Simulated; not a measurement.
# As4Se3: one candidate structure, part 3 of 4

Where does As4Se3 go from the start given, structure listed in a database for this formula (Pnma, No. 62)?

DFT PBE, scalar-relativistic, plane waves, PAW.

## 4. Relaxation repeated from the new cell

The input, input.yaml:

```yaml
crystal:
  lattice:
    - [9.9842907986, 0.0, 0.0]
    - [0.0, 8.8683840797, 0.0]
    - [0.0, 0.0, 11.1580192595]
  atoms:
    - { symbol: As, position: [0.0125711168, 0.25, 0.092038046] }
    - { symbol: As, position: [0.5125711168, 0.25, 0.407961954] }
    - { symbol: As, position: [0.9874288832, 0.75, 0.907961954] }
    - { symbol: As, position: [0.4874288832, 0.75, 0.592038046] }
    - { symbol: As, position: [0.1764660631, 0.25, 0.5566142432] }
    - { symbol: As, position: [0.6764660631, 0.25, 0.9433857568] }
    - { symbol: As, position: [0.8235339369, 0.75, 0.4433857568] }
    - { symbol: As, position: [0.3235339369, 0.75, 0.0566142432] }
    - { symbol: As, position: [0.3491713605, 0.1080364814, 0.2802969995] }
    - { symbol: As, position: [0.8491713605, 0.3919635186, 0.2197030005] }
    - { symbol: As, position: [0.6508286395, 0.6080364814, 0.7197030005] }
    - { symbol: As, position: [0.1508286395, 0.8919635186, 0.7802969995] }
    - { symbol: As, position: [0.6508286395, 0.8919635186, 0.7197030005] }
    - { symbol: As, position: [0.1508286395, 0.6080364814, 0.7802969995] }
    - { symbol: As, position: [0.3491713605, 0.3919635186, 0.2802969995] }
    - { symbol: As, position: [0.8491713605, 0.1080364814, 0.2197030005] }
    - { symbol: Se, position: [0.173168727, 0.0457096087, 0.4149591144] }
    - { symbol: Se, position: [0.673168727, 0.4542903913, 0.0850408856] }
    - { symbol: Se, position: [0.826831273, 0.5457096087, 0.5850408856] }
    - { symbol: Se, position: [0.326831273, 0.9542903913, 0.9149591144] }
    - { symbol: Se, position: [0.826831273, 0.9542903913, 0.5850408856] }
    - { symbol: Se, position: [0.326831273, 0.5457096087, 0.9149591144] }
    - { symbol: Se, position: [0.173168727, 0.4542903913, 0.4149591144] }
    - { symbol: Se, position: [0.673168727, 0.0457096087, 0.0850408856] }
    - { symbol: Se, position: [0.4121697338, 0.25, 0.6005679211] }
    - { symbol: Se, position: [0.9121697338, 0.25, 0.8994320789] }
    - { symbol: Se, position: [0.5878302662, 0.75, 0.3994320789] }
    - { symbol: Se, position: [0.0878302662, 0.75, 0.1005679211] }
basis:
  ecutwfc: 420
kpoints:
  mp_grid: { grid: [4, 4, 4] }
hamiltonian:
  xc: pbe
scf:
  occupations: { method: gaussian, width: 0.02 }
output:
  forces: true
  stress: true
  eigenvalues: true
relax:
  adjacent_minimum: "off"
  f_tol: 0.01
  max_steps: 80
  cell: { stress_tol: 0.05 }
```

Started as:

```console
$ dft run input.yaml --threads 4 --pin off --max-ram 10240MiB --backend cpu --events-out ev --progress --plain --runs-dir out
```

Log:

```text
Warning: RAYON_NUM_THREADS=4 ignored (pool sized by the plan → 4); use --threads N
Engine: dft, aarch64-unknown-linux-gnu
Pseudopotentials: kind: paw
Pseudopotential: As, paw, valence charge 15, recommended cutoff 420 eV (normal), As.paw
Pseudopotential: Se, paw, valence charge 16, recommended cutoff 420 eV (normal), Se.paw
Functional definition: PBE
  parameter kappa = 0.804
  parameter beta = 0.06672455060314922
  exchange = pbe_x(kappa = kappa, mu = beta*pi^2/3)
  correlation = pbe_c(beta = beta)
Crystal: 28 atoms, lattice volume = 987.982 Å³
Basis set: ecut = 420 eV, 19321 PW (Γ), exchange–correlation on 144×120×150 points (8 copies of the dense FFT grid, shifted against one another)
Bands: 260, of which v1, the nominal top of the filled ones, is band 216 counted from 1 (215 counted from 0)
Symmetry: 8 space group operations
Space group: Pnma (ITA 62), of the structure as read, at distance tolerance 1.0e-4 Å
k-points: 27 of 64
Non-local potential: As, projectors of the file, l = 0: 2, l = 1: 2, l = 2: 3, l = 3: 1
Non-local potential: Se, projectors of the file, l = 0: 2, l = 1: 2, l = 2: 3, l = 3: 1
PAW form: soft (Blöchl's): semilocal exchange-correlation on the pseudo side does not see the compensation charge
PAW one-centre angular grid: As, 590 points (default); XC on 64 Gauss nodes
PAW one-centre angular grid: Se, 590 points (default); XC on 64 Gauss nodes
Initial density: superposition of atomic densities (neutral atoms: chi_scale 0, normalization atom), corrected by the library's trained network
Initial wavefunctions: pseudopotential atomic-orbital guess
Functional: x = pbe(κ = 0.804, μ = 0.2195149727645171), c = pbe(β = 0.06672455060314922)
SCF iter   1: F=—  HF=-143329.638627 eV  |F-HF|=—  |Δ(HF+E_count)|=         —  Δρ=3.18e-3  dr2=1.97e-1  ethr=1.77e-3  ⟨swp⟩=6.0  Hψ=25178  notcnv=0  defer=111
preconditioner: auto → Resta (q_TF=auto, 2.377 Å⁻¹)  ε∞=3.4  [insulator: Δε(μ)=1.795 eV  Ē_g=9.378 eV  σ=0.020 eV  W_gap=1.00  n_scr=228 (ndim 8)  ℏωp=14.6 eV  f_vac=0.269  D(μ)=0.00/eV (n_scr^D=0)  ε∞_Penn≈3.4]
SCF iter   2: F=—  HF=-143329.591836 eV  |F-HF|=—  |Δ(HF+E_count)|=   4.68e-2  Δρ=1.52e-3  dr2=3.87e-2  ethr=4.57e-5  ⟨swp⟩=2.0  Hψ=9087  notcnv=0  defer=1075
SCF iter   3: F=—  HF=-143329.587754 eV  |F-HF|=—  |Δ(HF+E_count)|=   4.08e-3  Δρ=4.40e-4  dr2=3.37e-3  ethr=8.97e-6  ⟨swp⟩=2.0  Hψ=10270  notcnv=0  defer=1075
SCF iter   4: F=—  HF=-143329.587729 eV  |F-HF|=—  |Δ(HF+E_count)|=   2.55e-5  Δρ=2.10e-4  dr2=6.14e-4  ethr=7.79e-7  ⟨swp⟩=2.0  Hψ=10157  notcnv=0  defer=1075
SCF iter   5: F=—  HF=-143329.588116 eV  |F-HF|=—  |Δ(HF+E_count)|=   3.87e-4  Δρ=5.46e-5  dr2=4.20e-5  ethr=1.42e-7  ⟨swp⟩=2.0  Hψ=7673  notcnv=0  defer=1075
SCF iter   6: F=—  HF=-143329.588027 eV  |F-HF|=—  |Δ(HF+E_count)|=   8.84e-5  Δρ=1.54e-5  dr2=3.93e-6  ethr=9.72e-9  ⟨swp⟩=2.0  Hψ=11677  notcnv=0  defer=1075
SCF iter   7: F=—  HF=-143329.588029 eV  |F-HF|=—  |Δ(HF+E_count)|=   1.30e-6  Δρ=7.07e-6  dr2=7.03e-7  ethr=9.10e-10  ⟨swp⟩=2.0  Hψ=11777  notcnv=0  defer=1075
SCF iter   8: F=-143329.588030 eV  HF=-143329.588030 eV  |F-HF|=1.58e-7  |Δ(HF+E_count)|=   1.19e-6  Δρ=2.23e-6  dr2=8.44e-8  ethr=2.31e-11  ⟨swp⟩=8.7  Hψ=35450  notcnv=0
SCF 1 converged in 8 iterations: F = -143329.588030 eV  dr2 = 8.44e-8
relax step   1: F+E_penalty+E_count = -143329.58803002 eV  Δ(F+E_penalty+E_count) = +0.000e0 eV  max|allowed force component| = 6.235e-3 eV/Å  Δτ_max = 0.0000 Å  P = +0.017 GPa  Ω = 987.982 Å³  (8 SCF iters, dr2 threshold 1.00e-7 eV, accepted)
Initial density: handed on by an earlier stage of this run
Initial wavefunctions: pseudopotential atomic-orbital guess (no wavefunctions were taken with the density)
iter 1 solved again at ethr=2.75e-8 eV; its pass at ethr=3.10e-3 eV (dr2=1.19e-4 eV) is discarded
SCF iter   1: F=—  HF=-143329.588182 eV  |F-HF|=—  |Δ(HF+E_count)|=         —  Δρ=2.27e-6  dr2=8.10e-8  ethr=2.75e-8  ⟨swp⟩=3.5  Hψ=43942  notcnv=0
preconditioner: auto → Resta (q_TF=auto, 2.377 Å⁻¹)  ε∞=3.4  [insulator: Δε(μ)=1.760 eV  Ē_g=9.385 eV  σ=0.020 eV  W_gap=1.00  n_scr=228 (ndim 8)  ℏωp=14.6 eV  f_vac=0.268  D(μ)=0.00/eV (n_scr^D=0)  ε∞_Penn≈3.4]
SCF iter   2: F=—  HF=-143329.588030 eV  |F-HF|=—  |Δ(HF+E_count)|=   1.52e-4  Δρ=1.47e-6  dr2=3.69e-8  ethr=1.87e-11  ⟨swp⟩=3.0  Hψ=13701  notcnv=0
SCF iter   3: F=—  HF=-143329.588030 eV  |F-HF|=—  |Δ(HF+E_count)|=   9.48e-8  Δρ=5.94e-7  dr2=7.85e-9  ethr=8.53e-12  ⟨swp⟩=2.0  Hψ=9040  notcnv=0
SCF iter   4: F=—  HF=-143329.588030 eV  |F-HF|=—  |Δ(HF+E_count)|=   1.43e-8  Δρ=2.20e-7  dr2=7.87e-10  ethr=1.82e-12  ⟨swp⟩=2.0  Hψ=11232  notcnv=0
SCF iter   5: F=-143329.588030 eV  HF=-143329.588030 eV  |F-HF|=2.91e-11  |Δ(HF+E_count)|=   1.57e-9  Δρ=9.31e-8  dr2=1.36e-10  ethr=1.00e-12  ⟨swp⟩=4.7  Hψ=25836  notcnv=0
SCF 2 converged in 5 iterations: F = -143329.588030 eV  dr2 = 1.36e-10
relax step   2: F+E_penalty+E_count = -143329.58803006 eV  Δ(F+E_penalty+E_count) = -4.546e-8 eV  max|allowed force component| = 6.213e-3 eV/Å  Δτ_max = 0.0000 Å  P = +0.017 GPa  Ω = 987.982 Å³  stress off target by 3.15e-2 GPa  SCF on the basis re-selected at this cell (its energy is not comparable with the rows above)  (5 SCF iters)
basis re-selected at this cell: Δ(F+E_penalty+E_count) = -4.546e-8 eV, ΔP = -0.000 GPa vs the last step (what re-selecting the basis moved, of the pressure what is left beyond the Pulay correction that the steps carried, after the strain that the cell walked since its last selection, with what the two solves' SCF thresholds leave and, on support functions, any second-order correction that the steps lacked; it is no measure of the basis error at this ecutwfc). This SCF's stress stands 3.15e-2 GPa from its target on what of the cell is left free (relax.cell.stress_tol is 5.00e-2 GPa) and its largest allowed force component is 6.21e-3 eV/Å (relax.f_tol is 1.00e-2 eV/Å): within both
SCF converged after 5 iterations
Free energy (F): -143329.588030 eV
Harris-Foulkes:  -143329.588030 eV  (|F-HF|=2.91e-11)
Internal energy: -143329.588030 eV  (E = F + TS)
E sigma→0 (E₀):  -143329.588030 eV
Fermi energy:    4.531879 eV
--- Per-component energies (eV) ---
  E_band       = -10526.828306
  E_kinetic    = 3035.654703
  E_local      = -78262.846885  (includes V_loc(G=0)·N_el)
  E_nonlocal   = -17871.486338
  E_hartree    = 39322.966321
  E_xc         = -2501.150271
  E_vxc        = -2420.619527  (∫ρ·V_xc dr)
  E_paw        = -52293.470169  (= ΣΔE_a)
  E_vpaw       = 6346.544278  (= ΣTr[D̂ρ^β])
  E_aug_tail   = -0.007156  (compensation charges beyond the density's cutoff)
  E_ewald      = -34759.248235
  E_smearing   = -0.000000  (= −TS)
  E_closure    = 0.000000  (closes the sum)
  Σ components = -143329.588030   (vs F -143329.588030, Δ=0.00e0)
--- Forces (eV/Å), atoms counted from 1 ---
  atom   1  As     0.00223924     0.00000000     0.00301401
  atom   2  As     0.00223924     0.00000000    -0.00301401
  atom   3  As    -0.00223924     0.00000000    -0.00301401
  atom   4  As    -0.00223924     0.00000000     0.00301401
  atom   5  As    -0.00229292    -0.00000000     0.00621294
  atom   6  As    -0.00229292     0.00000000    -0.00621294
  atom   7  As     0.00229292     0.00000000    -0.00621294
  atom   8  As     0.00229292     0.00000000     0.00621294
  atom   9  As    -0.00228963     0.00370639    -0.00058082
  atom  10  As    -0.00228963    -0.00370639     0.00058082
  atom  11  As     0.00228963     0.00370639     0.00058082
  atom  12  As     0.00228963    -0.00370639    -0.00058082
  atom  13  As     0.00228963    -0.00370639     0.00058082
  atom  14  As     0.00228963     0.00370639    -0.00058082
  atom  15  As    -0.00228963    -0.00370639    -0.00058082
  atom  16  As    -0.00228963     0.00370639     0.00058082
  atom  17  Se     0.00346272    -0.00054670    -0.00214708
  atom  18  Se     0.00346272     0.00054670     0.00214708
  atom  19  Se    -0.00346272    -0.00054670     0.00214708
  atom  20  Se    -0.00346272     0.00054670    -0.00214708
  atom  21  Se    -0.00346272     0.00054670     0.00214708
  atom  22  Se    -0.00346272    -0.00054670    -0.00214708
  atom  23  Se     0.00346272     0.00054670    -0.00214708
  atom  24  Se     0.00346272    -0.00054670     0.00214708
  atom  25  Se    -0.00206296     0.00000000     0.00332591
  atom  26  Se    -0.00206296     0.00000000    -0.00332591
  atom  27  Se     0.00206296     0.00000000    -0.00332591
  atom  28  Se     0.00206296     0.00000000     0.00332591
  max |Σ_I F_I| component: 3.04e-18 eV/Å
--- Stress (GPa, compression-positive) ---
        0.006026       0.000000       0.000000
        0.000000       0.013539       0.000000
        0.000000       0.000000       0.031523
  P = ⅓ Tr σ = 0.0170 GPa (0.170 kbar)
--- Band table (eV; the first three rows and the last of 27) ---
  k-point 0: bands = ["-43.5769", "-43.5769", "-43.5769", "-43.5769", "-43.5739", "-43.5739", "-43.5739", "-43.5739", "-43.5737", "-43.5737", "-43.5737", "-43.5737", "-43.5735", "-43.5735", "-43.5735", "-43.5735", "-43.5703", "-43.5703", "-43.5702", "-43.5702", "-43.5701", "-43.5701", "-43.5700", "-43.5700", "-43.4334", "-43.4334", "-43.4334", "-43.4334", "-43.4333", "-43.4333", "-43.4333", "-43.4333", "-43.4322", "-43.4322", "-43.4322", "-43.4322", "-43.3533", "-43.3533", "-43.3533", "-43.3533", "-43.3530", "-43.3530", "-43.3530", "-43.3530", "-43.3521", "-43.3521", "-43.3521", "-43.3521", "-43.3306", "-43.3306", "-43.3306", "-43.3306", "-43.3304", "-43.3304", "-43.3304", "-43.3304", "-43.3283", "-43.3283", "-43.3283", "-43.3283", "-32.0886", "-32.0886", "-32.0886", "-32.0886", "-32.0882", "-32.0882", "-32.0882", "-32.0882", "-32.0254", "-32.0254", "-32.0254", "-32.0254", "-32.0244", "-32.0244", "-32.0244", "-32.0244", "-31.9996", "-31.9996", "-31.9996", "-31.9996", "-31.5052", "-31.5052", "-31.5052", "-31.5052", "-31.4962", "-31.4962", "-31.4961", "-31.4961", "-31.4763", "-31.4762", "-31.4762", "-31.4762", "-31.4737", "-31.4737", "-31.4737", "-31.4737", "-31.4633", "-31.4633", "-31.4633", "-31.4633", "-31.4602", "-31.4602", "-31.4602", "-31.4602", "-31.4163", "-31.4163", "-31.4163", "-31.4163", "-31.4149", "-31.4149", "-31.4148", "-31.4148", "-31.4108", "-31.4108", "-31.4108", "-31.4108", "-31.3857", "-31.3857", "-31.3855", "-31.3855", "-31.3788", "-31.3788", "-31.3788", "-31.3788", "-31.3718", "-31.3717", "-31.3717", "-31.3717", "-31.3489", "-31.3489", "-31.3489", "-31.3488", "-31.3423", "-31.3423", "-31.3422", "-31.3422", "-31.3152", "-31.3152", "-31.3152", "-31.3151", "-10.5941", "-10.5059", "-10.4871", "-10.4857", "-9.0387", "-9.0224", "-9.0093", "-8.9826", "-8.9810", "-8.9740", "-8.9537", "-8.9493", "-8.2632", "-8.2607", "-8.2088", "-8.1959", "-5.3758", "-5.3024", "-5.2690", "-5.2360", "-4.8834", "-4.8316", "-4.7986", "-4.7454", "-4.7051", "-4.6867", "-4.6568", "-4.6124", "-0.6171", "-0.3360", "-0.3088", "-0.2658", "-0.2323", "-0.1329", "-0.0519", "-0.0336", "-0.0272", "-0.0197", "-0.0108", "0.0087", "0.3657", "0.5233", "0.6548", "0.7017", "1.1386", "1.3415", "1.4449", "1.4817", "1.5006", "1.5044", "1.5909", "1.7307", "1.7550", "1.7874", "1.7901", "1.8641", "1.8820", "2.0020", "2.1362", "2.3098", "2.3658", "2.5166", "2.6418", "2.6969", "2.7653", "2.9671", "2.9815", "3.0587", "3.0879", "3.1682", "3.1783", "3.1813", "3.3288", "3.4122", "3.4752", "3.6520", "5.4117", "5.8085", "5.8976", "5.9229", "6.0221", "6.2748", "6.3132", "6.3237", "6.3583", "6.5523", "6.6451", "6.6806", "6.6908", "6.6981", "6.7030", "6.8046", "6.9089", "6.9745", "7.1308", "7.1317", "7.1377", "7.1943", "7.2815", "7.3386", "7.5744", "7.5947", "7.7251", "7.8474", "7.8595", "8.0286", "8.2839", "8.3398", "8.3424", "8.4184", "8.4789", "8.8747", "8.9358", "9.8147", "9.8362", "9.8988", "9.9400", "10.6202", "10.6614", "10.7090"]
[... 3 lines left out ...]
--- Relaxed structure (1 steps of the walk, 1 accepted, 1 SCFs on fresh bases) ---
  F+E_penalty+E_count = -143329.58803006 eV   max|allowed force component| = 6.213e-3 eV/Å   (the final SCF, on the basis selected at the relaxed cell)
  cell:  # Å, volume = 987.9815 Å³
    - [9.9842907986, 0.0, 0.0]
    - [0.0, 8.8683840797, 0.0]
    - [0.0, 0.0, 11.1580192595]
  atoms:
    - { symbol: As, position: [0.012571116800000002, 0.25, 0.09203804599999998] }
    - { symbol: As, position: [0.5125711168, 0.25, 0.407961954] }
    - { symbol: As, position: [0.9874288832000001, 0.75, 0.9079619539999999] }
    - { symbol: As, position: [0.48742888320000005, 0.75, 0.5920380459999999] }
    - { symbol: As, position: [0.17646606310000001, 0.25, 0.5566142432] }
    - { symbol: As, position: [0.6764660631000001, 0.25, 0.9433857568] }
    - { symbol: As, position: [0.8235339369, 0.75, 0.4433857568] }
    - { symbol: As, position: [0.3235339369, 0.75, 0.0566142432] }
    - { symbol: As, position: [0.3491713605000001, 0.1080364814, 0.2802969994999999] }
    - { symbol: As, position: [0.8491713605000001, 0.3919635186, 0.2197030005] }
    - { symbol: As, position: [0.6508286395, 0.6080364813999999, 0.7197030004999999] }
    - { symbol: As, position: [0.1508286395, 0.8919635186, 0.7802969994999999] }
    - { symbol: As, position: [0.6508286395, 0.8919635186, 0.7197030004999999] }
    - { symbol: As, position: [0.1508286395, 0.6080364813999999, 0.7802969994999999] }
    - { symbol: As, position: [0.3491713605000001, 0.3919635186, 0.2802969994999999] }
    - { symbol: As, position: [0.8491713605000001, 0.1080364814, 0.2197030005] }
    - { symbol: Se, position: [0.173168727, 0.0457096087, 0.41495911439999994] }
    - { symbol: Se, position: [0.673168727, 0.45429039129999993, 0.08504088559999999] }
    - { symbol: Se, position: [0.826831273, 0.5457096087, 0.5850408856] }
    - { symbol: Se, position: [0.32683127300000003, 0.9542903913, 0.9149591144] }
    - { symbol: Se, position: [0.826831273, 0.9542903913, 0.5850408856] }
    - { symbol: Se, position: [0.32683127300000003, 0.5457096087, 0.9149591144] }
    - { symbol: Se, position: [0.173168727, 0.45429039129999993, 0.41495911439999994] }
    - { symbol: Se, position: [0.673168727, 0.0457096087, 0.08504088559999999] }
    - { symbol: Se, position: [0.41216973380000005, 0.25, 0.6005679210999999] }
    - { symbol: Se, position: [0.9121697338000001, 0.25, 0.8994320788999999] }
    - { symbol: Se, position: [0.5878302662, 0.75, 0.3994320789] }
    - { symbol: Se, position: [0.0878302662, 0.75, 0.10056792109999999] }
```

Run time: 7.4 min. Hardware: 4 threads of Arm Neoverse V1, shared host; peak memory 7.3 GiB.

The steps of the relaxation:

```csv
step,E - E(step 1) (eV/cell),largest force component (eV/Å),pressure (GPa),volume (Å³)
1,0.0000,0.0062,0.02,987.98
2,0.0000,0.0062,0.02,987.98
```

Step 1 is the start. Step 2 repeats the geometry before it on a plane-wave basis chosen anew for that cell, so its energy need not be comparable with the rows above.

|  | before | after | change |
| --- | --- | --- | --- |
| a (Å) | 9.984 | 9.984 | 0.0 % |
| b (Å) | 8.868 | 8.868 | 0.0 % |
| c (Å) | 11.158 | 11.158 | 0.0 % |
| volume (Å³/atom) | 35.29 | 35.29 | 0.0 % |
| shortest distance (Å) | 2.371 | 2.371 | 0.0 % |
| space group (0.01 Å) | Pnma | Pnma | same |

The run keeps the 8 symmetry operations of the start, so it could not have lowered the symmetry.

(Continued in part 4 of 4.)
